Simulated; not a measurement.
# TiAu (Pmma): electronic structure

What is the electronic structure of TiAu (Pmma) at the cell found before?

Program: an electronic-structure code. Level of theory: DFT r²SCAN, scalar-relativistic, plane waves, PAW. These are calculated values, not measurements.

**The experiment to reproduce.**

From “Novel Itinerant Antiferromagnet TiAu”, 2014, arxiv:1409.0811, for a bulk crystal of TiAu at 300 K: lattice constant a 4.6323 Å; lattice constant c 4.8855 Å.

How close the calculation comes is told below.

### 1 The system as given

The structure is orthorhombic, space group Pmma (No. 51). Conventional cell: a = 4.582 Å, b = 3.002 Å, c = 4.898 Å, α = 90.00°, β = 90.00°, γ = 90.00°. Ti (site symmetry mm2) has 8 Au at 2.83 to 2.88 Å and 4 Ti at 2.88 to 3.00 Å as nearest neighbours. Around Au (site symmetry mm2) lie 8 Ti at 2.83 to 2.88 Å and 4 Au at 2.87 to 3.00 Å.

As a file:

```
CELL_PARAMETERS angstrom
-4.58190 0.00000 0.00000
0.00000 0.00000 -4.89797
0.00000 -6.00423 0.00000
ATOMIC_POSITIONS crystal
Ti 0.75000 0.17835 0.00000
Ti 0.25000 0.82165 0.00000
Au 0.75000 0.67627 0.75000
Au 0.25000 0.32373 0.75000
Ti 0.75000 0.17835 0.50000
Ti 0.25000 0.82165 0.50000
Au 0.75000 0.67627 0.25000
Au 0.25000 0.32373 0.25000
```

The moments start at Ti 0.97, -0.97 μB.

### 2 A single point with the electronic structure

The input, input.yaml:

```yaml
crystal:
  lattice:
    - [-4.5819040457, 0.0, 0.0]
    - [0.0, 0.0, -4.8979703025]
    - [0.0, -6.0042324578, 0.0]
  atoms:
    - { symbol: Ti, position: [-0.25, -0.8216518133, 0.0], spin: 0.97 }
    - { symbol: Ti, position: [-0.75, -0.1783481867, 0.0], spin: 0.97 }
    - { symbol: Au, position: [-0.25, -0.3237308008, -0.2499999993] }
    - { symbol: Au, position: [-0.75, -0.6762691992, -0.2499999993] }
    - { symbol: Ti, position: [-0.25, -0.8216518145, 0.5], spin: -0.97 }
    - { symbol: Ti, position: [-0.75, -0.1783481855, 0.5], spin: -0.97 }
    - { symbol: Au, position: [-0.25, -0.3237308008, 0.2499999993] }
    - { symbol: Au, position: [-0.75, -0.6762691992, 0.2499999993] }
basis:
  ecutwfc: 500
  ecutrho_ratio: 4
kpoints:
  mp_grid: { grid: [10, 8, 8] }
  band_path:
    path:
      - [[0.0, 0.0, 0.0], [-0.5, 0.0, 0.0], [-0.5, 0.0, -1.0], [0.0, 0.0, -1.0], [0.0, 0.0, 0.0], [0.0, -0.5, 0.0], [-0.5, -0.5, 0.0], [-0.5, -0.5, -1.0], [0.0, -0.5, -1.0], [0.0, -0.5, 0.0]]
      - [[-0.5, 0.0, 0.0], [-0.5, -0.5, 0.0]]
      - [[0.0, 0.0, -1.0], [0.0, -0.5, -1.0]]
      - [[-0.5, 0.0, -1.0], [-0.5, -0.5, -1.0]]
    npoints: 14
hamiltonian:
  xc: r2scan
scf:
  occupations: { method: gaussian, width: 0.05 }
  n_extra_bands: 42
output:
  forces: true
  stress: true
  eigenvalues: true
  populations: true
  dos: { projected: true, de: 0.02, nscf_kmesh: { grid: [15, 12, 12] } }
  bader: true
magnetization:
  spin_polarized: true
checkpoint:
  read: start.run
  write: ck
  compress: false
  write_wavefunctions: false
  write_every: 100000
```

start.run is the folder with the converged state of an earlier run on this cell.

Run with:

```sh
$ dft run input.yaml --threads 4 --pin off --max-ram 10240MiB --backend cpu --events-out ev --progress --plain --runs-dir out
```

Standard output:

```text
Warning: checkpoint.read: spin seed differs: saved 2a8ade8fae00…, current 15409238c099…; the loaded state replaces the seed-built initial guess (but the starting_ns of a DFT+U solve that opens without the state's occupation matrices), so the run may converge into the producing seed's basin, or, where the symmetry group that follows from this deck's starting moments and starting_ns does not hold the saved magnetisation, lose that magnetisation at its first build. Where atoms have moved since the state was saved, this difference can also decide whether moments are moved with them. A self-consistent run of this deck without the state starts from its starting moments and, under a DFT+U term, its starting_ns
Warning: RAYON_NUM_THREADS=4 ignored (pool sized by the plan → 4); use --threads N
scf.n_extra_bands = 42 over 62 filled bands (N_el = 124.0): the run solves 104 bands
Engine: dft, x86_64-unknown-linux-gnu
Pseudopotentials: kind: paw
Pseudopotential: Ti, paw, valence charge 12, recommended cutoff 500 eV (meta_gga), Ti.paw
Pseudopotential: Au, paw, valence charge 19, recommended cutoff 500 eV (meta_gga), Au.paw
Functional definition: r2SCAN
  parameter k0 = 0.174
  parameter k1 = 0.065
  parameter a1 = 4.9479
  exchange = r2scan_x(k0 = k0, k1 = k1, a1 = a1)
  correlation = r2scan_c
Crystal: 8 atoms, lattice volume = 134.747 Å³
Basis set: ecut = 500 eV, 3389 PW (Γ), exchange–correlation on 144×144×180 points (64 copies of the dense FFT grid, shifted against one another)
Bands: 104, of which v1, the nominal top of the filled ones, is band 62 counted from 1 (61 counted from 0)
Symmetry: 8 space group operations
Space group: Pmma (ITA 51), of the structure as read, at distance tolerance 5.1e-5 Å
Magnetic group: BNS 51.299 (UNI 397), of the structure as read, at distance tolerance 5.1e-5 Å
k-points: 150 of 640
Non-local potential: Ti, projectors of the file, l = 0: 3, l = 1: 2, l = 2: 3, l = 3: 1
Non-local potential: Au, projectors of the file, l = 0: 3, l = 1: 2, l = 2: 2, l = 3: 1
PAW form: soft (Blöchl's): semilocal exchange-correlation on the pseudo side does not see the compensation charge
PAW frozen core: Ti, regenerated for the run's functional (the file was generated under x = pbe(κ = 0.804, μ = 0.2195149727645171), c = pbe(β = 0.06672455060314922))
PAW frozen core: Au, regenerated for the run's functional (the file was generated under x = pbe(κ = 0.804, μ = 0.2195149727645171), c = pbe(β = 0.06672455060314922))
PAW one-centre angular grid: Ti, 590 points (default); XC on 160 Gauss nodes
PAW one-centre angular grid: Au, 590 points (default); XC on 160 Gauss nodes
Initial density: read from a saved state, or passed on in memory by an earlier SCF of this step, an earlier step, the calling program or the single point that the run made first
Stability of the state it starts from, as read at its close in the collinear treatment: not read, because the mixer in use, unlike msr1, does not test its closes by its own steps (another_mixer); its run was given moments
Starting moments: Σ|m| = 3.88 μB on 4 of 8 sites; this step starts from the density that it was given
Initial wavefunctions: pseudopotential atomic-orbital guess
Functional: x = r2scan, c = r2scan; τ floored in thin density (d = 2e-4 eV/Å³)
the translation (0, 0, 0.5) carries every atom to within crystal.symmetry.tolerance of an atom of its element with the starting moment reversed, but both spin channels are solved: the run starts from a saved state that isn't shown to keep it, or this solve from the single point that its walk made first
iter 1 solved again at ethr=6.18e-9 eV; its pass at ethr=3.10e-3 eV (dr2=7.66e-6 eV) is discarded
SCF iter   1: F=—  HF=-62675.181003 eV  |F-HF|=—  |Δ(HF+E_count)|=         —  Δρ=1.54e-7 (↑1.54e-7 ↓1.53e-7)  dr2=4.41e-11  dr2_τ=1.99e-12  dr2_m=8.64e-13  M=0.000 μB ∫|m|=4.382 μB  β_m=1.10  ethr=6.18e-9  ⟨swp⟩=6.8  Hψ=227164  notcnv=0  defer=31
eigensolver tolerance schedule: the retry pair's looser diagonalisation over-reported the residual by 173902.07 of it (diagonalisation noise at 0.53 of the residual, at the tolerance the schedule requests for it); recorded, not acted on — ethr = c·dr2/N_el stays at c = 1.0e-1
preconditioner: auto → Kerker (q_TF=auto, 2.691 Å⁻¹)  [metal: Δε(μ)=0.011 eV  Ē_g=12.600 eV  σ=0.050 eV  W_gap=0.13  n_scr=38 (ndim 8)  ℏωp=24.8 eV  f_vac=0.000  D(μ)=5.17/eV (n_scr^D=38)]
spin=Collinear: Kerker preconditioning applied to the charge; magnetization (m = ρ↑ − ρ↓) channel mixes plain (no charge-response kernel on spin).
SCF iter   2: F=-62675.181001 eV  HF=-62675.181001 eV  |F-HF|=1.16e-10  |Δ(HF+E_count)|=   1.76e-6  Δρ=1.11e-7 (↑1.11e-7 ↓1.11e-7)  dr2=2.60e-11  dr2_τ=1.07e-12  dr2_m=1.50e-13  M=0.000 μB ∫|m|=4.382 μB  ethr=1.00e-12  ⟨swp⟩=8.8  Hψ=116763  notcnv=0
SCF 1 converged in 2 iterations: F = -62675.181001 eV  dr2 = 2.60e-11
this state was not tested for a lower state beside it, because the mixer in use, unlike msr1, does not test its closes by its own steps (another_mixer; see scf.mixing.algorithm and scf.lower_state_search)
NSCF: frozen V_eff on 172 k-points
the translation (0, 0, 0.5) carries every atom to within crystal.symmetry.tolerance of an atom of its element with the starting moment reversed, but both spin channels are solved: the SCF whose density it solves on was not solved under it
NSCF: frozen V_eff on 392 k-points
the translation (0, 0, 0.5) carries every atom to within crystal.symmetry.tolerance of an atom of its element with the starting moment reversed, but both spin channels are solved: the SCF whose density it solves on was not solved under it
SCF converged after 2 iterations
Magnetization: 0.0000 μB (62.0000 up, 62.0000 down)
Absolute magnetization: 4.3925 μB (∫|ρ↑−ρ↓|, with the PAW one-centre terms)
Spin contamination: 1.9477 ħ² per cell (⟨S²⟩ above its minimum at these occupations)
Per-site moments (μB) at R_I (Å): [(0.8813464038858765, 1.1673599981702296), (0.8813464038858765, 1.1673599981702296), (6.395990779438583e-10, 1.1673599981702296), (6.39599126141981e-10, 1.1673599981702296), (-0.8813458798391073, 1.1673600006194726), (-0.8813458798391076, 1.1673600006194726), (6.395988461518927e-10, 1.1673599981702296), (6.395988000273803e-10, 1.1673599981702296)]
Free energy (F): -62675.181001 eV
Harris-Foulkes:  -62675.181001 eV  (|F-HF|=1.16e-10)
Internal energy: -62675.174535 eV  (E = F + TS)
E sigma→0 (E₀):  -62675.177768 eV
Entropy (-TS):   -0.006466 eV (-0.808 meV/atom)
Fermi energy:    17.577168 eV
--- Per-component energies (eV) ---
  E_band       = -1672.817830
  E_kinetic    = 3507.869430
  E_local      = -10600.961708  (includes V_loc(G=0)·N_el)
  E_nonlocal   = 319.975593
  E_hartree    = 4479.569477
  E_xc         = -1250.948482
  E_vxc        = -1771.713566  (∫ρ·V_xc dr)
  E_paw        = -43143.699523  (= ΣΔE_a)
  E_vpaw       = -2210.423498  (= ΣTr[D̂ρ^β])
  E_aug_tail   = 0.003333  (compensation charges beyond the density's cutoff)
  E_vtau       = 123.293554  (kinetic-family band-sum trace: ∫τ·v_τ [+ j·A + Jᵃ·Aᵃ] dr)
  E_ewald      = -15985.263531
  E_core_change = -1.719123  (= ΣΔE_core)
  E_smearing   = -0.006466  (= −TS)
  E_closure    = -0.000000  (closes the sum)
  Σ components = -62675.181001   (vs F -62675.181001, Δ=0.00e0)
--- Forces (eV/Å), atoms counted from 1 ---
  atom   1  Ti     0.00000000     0.00000000    -0.00069862
  atom   2  Ti     0.00000000     0.00000000     0.00069862
  atom   3  Au     0.00000000     0.00000022     0.00220803
  atom   4  Au     0.00000000     0.00000022    -0.00220803
  atom   5  Ti     0.00000000     0.00000000    -0.00069877
  atom   6  Ti     0.00000000     0.00000000     0.00069877
  atom   7  Au     0.00000000    -0.00000022     0.00220803
  atom   8  Au     0.00000000    -0.00000022    -0.00220803
  max |Σ_I F_I| component: 1.39e-17 eV/Å
--- Stress (GPa, compression-positive) ---
       -0.007738       0.000000       0.000000
        0.000000       0.034895       0.000000
        0.000000       0.000000      -0.001261
  P = ⅓ Tr σ = 0.0086 GPa (0.086 kbar)
--- Band table (eV; the first three rows and the last of 300) ---
  k-point 0 ↑: bands = ["-90.8544", "-90.8521", "-90.8495", "-90.8472", "-42.2974", "-42.2394", "-41.7158", "-41.7083", "-41.6916", "-41.6843", "-41.6794", "-41.6642", "-41.6480", "-41.6425", "-41.6333", "-41.6269", "-41.5969", "-41.5854", "-41.2475", "-41.2147", "-17.6435", "-17.5709", "-17.4979", "-17.4490", "-17.4295", "-17.3817", "-16.5941", "-16.4836", "-16.4676", "-16.4237", "-16.4175", "-16.2039", "8.4294", "10.8377", "10.8891", "10.9085", "11.0589", "11.1529", "11.2159", "11.4086", "11.5834", "11.6188", "12.0983", "12.5352", "12.6651", "12.8489", "12.9524", "13.1062", "13.3321", "13.5678", "13.5831", "13.6034", "14.0897", "14.4989", "14.8319", "16.0201", "16.2414", "16.4138", "16.4642", "16.6729", "16.7593", "17.3305", "17.5151", "17.6507", "17.7881", "18.8280", "18.9849", "19.1649", "19.8021", "19.8632", "19.8859", "20.1869", "20.4693", "20.8431", "20.8444", "20.9059", "21.5208", "21.5331", "22.1267", "23.5264", "24.7675", "24.8556", "25.5856", "25.7938", "26.0658", "26.2779", "26.7264", "26.9690", "27.2464", "27.6217", "29.6671", "30.5709", "31.1741", "31.2188", "31.5070", "31.7038", "31.8793", "32.2709", "32.9055", "32.9263", "33.1860", "33.7023", "34.5932", "35.1444"]
  k-point 1 ↑: bands = ["-90.8544", "-90.8522", "-90.8494", "-90.8472", "-42.2973", "-42.2393", "-41.7155", "-41.7086", "-41.6913", "-41.6846", "-41.6765", "-41.6614", "-41.6475", "-41.6427", "-41.6331", "-41.6271", "-41.6000", "-41.5884", "-41.2474", "-41.2147", "-17.6435", "-17.5708", "-17.4953", "-17.4467", "-17.4294", "-17.3817", "-16.5942", "-16.4836", "-16.4706", "-16.4264", "-16.4176", "-16.2039", "8.5152", "10.8026", "10.8972", "10.9641", "11.1246", "11.1635", "11.2412", "11.4513", "11.5604", "11.6229", "12.1296", "12.5687", "12.6039", "12.7696", "12.9626", "13.0960", "13.2809", "13.5035", "13.5987", "13.6098", "13.6978", "14.3684", "14.8674", "16.0512", "16.3539", "16.4160", "16.4368", "16.6532", "16.7619", "17.2409", "17.6306", "17.8371", "17.9106", "18.8261", "19.0096", "19.1755", "19.7651", "19.9425", "20.0612", "20.0623", "20.3917", "20.7141", "20.8693", "20.9613", "21.5349", "21.5845", "22.1798", "23.6187", "24.1911", "25.0597", "25.2960", "25.4342", "26.4183", "26.5608", "26.7566", "26.7888", "27.7438", "28.0116", "29.7620", "30.6028", "30.7124", "30.9430", "30.9841", "31.5174", "32.1642", "32.2244", "32.7998", "33.4455", "33.6980", "33.9057", "34.2155", "35.2274"]
  k-point 2 ↑: bands = ["-90.8541", "-90.8524", "-90.8492", "-90.8475", "-42.2972", "-42.2393", "-41.7147", "-41.7094", "-41.6905", "-41.6854", "-41.6682", "-41.6544", "-41.6456", "-41.6434", "-41.6324", "-41.6278", "-41.6086", "-41.5967", "-41.2473", "-41.2148", "-17.6434", "-17.5708", "-17.4889", "-17.4411", "-17.4294", "-17.3816", "-16.5942", "-16.4837", "-16.4780", "-16.4328", "-16.4176", "-16.2039", "8.7651", "10.5451", "11.0157", "11.1289", "11.1925", "11.2961", "11.3687", "11.4944", "11.5762", "11.6554", "12.2155", "12.4377", "12.5660", "12.6656", "12.9393", "12.9875", "13.1198", "13.1474", "13.3733", "13.6035", "13.6166", "13.9660", "14.9636", "15.8813", "16.1432", "16.4368", "16.5010", "16.7670", "17.0294", "17.1001", "18.0253", "18.0371", "18.2636", "18.8260", "19.0722", "19.2082", "19.7300", "19.7664", "20.0273", "20.2179", "20.3788", "20.5872", "20.9071", "21.1403", "21.6551", "21.7044", "22.2454", "23.3391", "23.8750", "24.2307", "25.0786", "25.6087", "26.0470", "26.8196", "26.9512", "27.7646", "28.7536", "28.8146", "29.8784", "30.0256", "30.0655", "30.5505", "30.6865", "31.3409", "31.9681", "32.3528", "32.4910", "32.7641", "34.5226", "34.5287", "34.5572", "35.1615"]
  k-point 149 ↓: bands = ["-90.8508", "-90.8508", "-90.8508", "-90.8508", "-42.2733", "-42.2733", "-41.7157", "-41.7157", "-41.6958", "-41.6958", "-41.6354", "-41.6354", "-41.6350", "-41.6350", "-41.6289", "-41.6289", "-41.6277", "-41.6277", "-41.2259", "-41.2259", "-17.6285", "-17.6285", "-17.4540", "-17.4540", "-17.3876", "-17.3876", "-16.5787", "-16.5787", "-16.4626", "-16.4626", "-16.2752", "-16.2752", "11.0326", "11.0326", "11.0416", "11.0416", "11.4370", "11.4370", "11.5764", "11.5764", "12.3268", "12.3268", "12.3345", "12.3345", "12.3724", "12.3724", "12.3900", "12.3900", "12.9071", "12.9071", "12.9076", "12.9076", "14.2775", "14.2775", "14.3320", "14.3320", "15.6191", "15.6191", "15.9125", "15.9125", "17.2505", "17.2505", "18.8237", "18.8237", "18.9229", "18.9229", "19.0411", "19.0411", "19.2020", "19.2020", "19.5081", "19.5081", "19.7592", "19.7592", "19.8049", "19.8049", "20.3472", "20.3472", "21.2583", "21.2583", "26.5467", "26.5467", "26.6717", "26.6717", "28.8378", "28.8378", "29.3501", "29.3501", "30.8017", "30.8017", "31.0462", "31.0462", "31.3358", "31.3358", "31.7161", "31.7161", "32.0729", "32.0729", "32.2345", "32.2345", "33.1252", "33.1252", "33.4729", "33.4729"]
--- Löwdin populations: 8 sites ---
  site symbol       q [e]    m [muB]
     0     Ti     11.8218     1.1112
     1     Ti     11.8218     1.1112
     2     Au     18.7572    -0.0000
     3     Au     18.7572    -0.0000
     4     Ti     11.8218    -1.1112
     5     Ti     11.8218    -1.1112
     6     Au     18.7572    -0.0000
     7     Au     18.7572    -0.0000
  spilling = 0.013580 (of n_electrons = 124.000000)
--- Bader charges: 8 sites ---
  site symbol  charge [e]  shift [e]    m [muB]
     0     Ti      1.3188     0.0036     0.9656
     1     Ti      1.3188     0.0036     0.9656
     2     Au     -1.3188     0.0036     0.0000
     3     Au     -1.3188     0.0036     0.0000
     4     Ti      1.3188     0.0036    -0.9656
     5     Ti      1.3188     0.0036    -0.9656
     6     Au     -1.3188     0.0036     0.0000
     7     Au     -1.3187     0.0036     0.0000
  estimated error of the sums over rays = 5.7e-4 e
```

Wall time 6.9 min (4 threads of Intel Xeon at 2.70GHz, shared host); peak memory 5.6 GiB.

Result: volume 16.843 Å³/atom, pressure 0.01 GPa, metallic, moments in the atoms' spheres Ti 0.88, -0.88 μB.

Levels next to the Fermi level at the named points, in eV from the Fermi level:

| point | filled | empty |
| --- | --- | --- |
| Γ ↑ | -0.82 -0.25 -0.06 | 0.07 0.21 1.25 |
| X ↑ | -0.81 -0.71 -0.71 | 0.14 0.14 0.57 |
| S ↑ | -0.81 -0.71 -0.71 | 0.14 0.14 0.57 |
| Y ↑ | -0.82 -0.25 -0.06 | 0.07 0.21 1.25 |
| Z ↑ | -0.78 -0.48 -0.04 | 0.09 0.12 0.67 |
| U ↑ | -0.75 -0.16 -0.16 | 0.07 0.07 0.80 |
| R ↑ | -0.75 -0.16 -0.16 | 0.07 0.07 0.80 |
| T ↑ | -0.78 -0.48 -0.04 | 0.09 0.12 0.67 |
| Γ ↓ | -0.82 -0.25 -0.06 | 0.07 0.21 1.25 |
| X ↓ | -0.81 -0.71 -0.71 | 0.14 0.14 0.57 |
| S ↓ | -0.81 -0.71 -0.71 | 0.14 0.14 0.57 |
| Y ↓ | -0.82 -0.25 -0.06 | 0.07 0.21 1.25 |
| Z ↓ | -0.78 -0.48 -0.04 | 0.09 0.12 0.67 |
| U ↓ | -0.75 -0.16 -0.16 | 0.07 0.07 0.80 |
| R ↓ | -0.75 -0.16 -0.16 | 0.07 0.07 0.80 |
| T ↓ | -0.78 -0.48 -0.04 | 0.09 0.12 0.67 |

Bands that cross the Fermi level on the path (counted from 0), with the number of crossings: 59 ↑: 2, 60 ↑: 4, 61 ↑: 8, 62 ↑: 14, 63 ↑: 8, 59 ↓: 2, 60 ↓: 4, 61 ↓: 8, 62 ↓: 14, 63 ↓: 8.

Counts of states by energy window, in eV from the Fermi level:

| from | to | up | down | Au 5d | Ti 3d | Au 6s |
| --- | --- | --- | --- | --- | --- | --- |
| -7 | -6 | 5.67 | 5.67 | 8.64 | 0.78 | 1.27 |
| -6 | -5 | 6.90 | 6.90 | 12.14 | 0.72 | 0.38 |
| -5 | -4 | 6.56 | 6.56 | 11.69 | 0.73 | 0.32 |
| -4 | -3 | 2.71 | 2.71 | 3.71 | 0.55 | 0.67 |
| -3 | -2 | 1.01 | 1.01 | 0.57 | 0.58 | 0.49 |
| -2 | -1 | 1.63 | 1.63 | 0.53 | 1.58 | 0.32 |
| -1 | 0 | 4.35 | 4.35 | 0.64 | 6.44 | 0.20 |
| 0 | 1 | 2.79 | 2.79 | 0.43 | 4.31 | 0.10 |
| 1 | 2 | 4.70 | 4.70 | 0.47 | 8.26 | 0.12 |
| 2 | 3 | 5.55 | 5.55 | 0.51 | 9.68 | 0.18 |
| 3 | 4 | 2.32 | 2.32 | 0.13 | 3.15 | 0.28 |
| 4 | 5 | 1.81 | 1.81 | 0.05 | 1.46 | 0.54 |
| 5 | 6 | 1.15 | 1.15 | 0.03 | 0.47 | 0.46 |

The projection uses the shells of the potentials' files: it has no valence p orbitals on Ti, Au, so such weight is missing from the shares.

Spin moments on the atoms, as numbers (put along z; the direction is arbitrary without spin–orbit coupling):

| atom | x (μB) | y (μB) | z (μB) |
| --- | --- | --- | --- |
| Ti1 | 0.00 | 0.00 | 0.88 |
| Ti2 | 0.00 | 0.00 | 0.88 |
| Ti5 | 0.00 | 0.00 | -0.88 |
| Ti6 | 0.00 | 0.00 | -0.88 |

### 3 Results

```
                 quantity                 value
                 pressure              0.01 GPa
                      gap          none (metal)
states at the Fermi level   5.7 per eV per cell
  spin moments in spheres     Ti 0.88, -0.88 μB
            Bader charges  Ti +1.32; Au -1.32 e
```

Only this one magnetic order is considered here. It comes out metallic; the largest share of the states at the Fermi level is Ti 3d (85 % of the projected weight). The Bader partition leaves Ti most positive, at +1.32 e. A measured lattice constant a of TiAu is 4.6323 Å (300 K; “Novel Itinerant Antiferromagnet TiAu”, 2014, arxiv:1409.0811); the calculated 4.582 Å misses it by -1.1 %. 2 values of this kind are on record (4.6221 to 4.6323 Å); this one was drawn at random. The calculation is for 0 K without zero-point motion. Measured lattice constant c of TiAu: 4.8855 Å (300 K; “Novel Itinerant Antiferromagnet TiAu”, 2014, arxiv:1409.0811). This calculation gives 4.898 Å (+0.3 %). 2 values of this kind are on record (4.8855 to 4.897 Å); this one was drawn at random. Spin–orbit coupling is left out, though the cell holds Au; in elements this heavy it can shift levels and gaps by tenths of an eV.
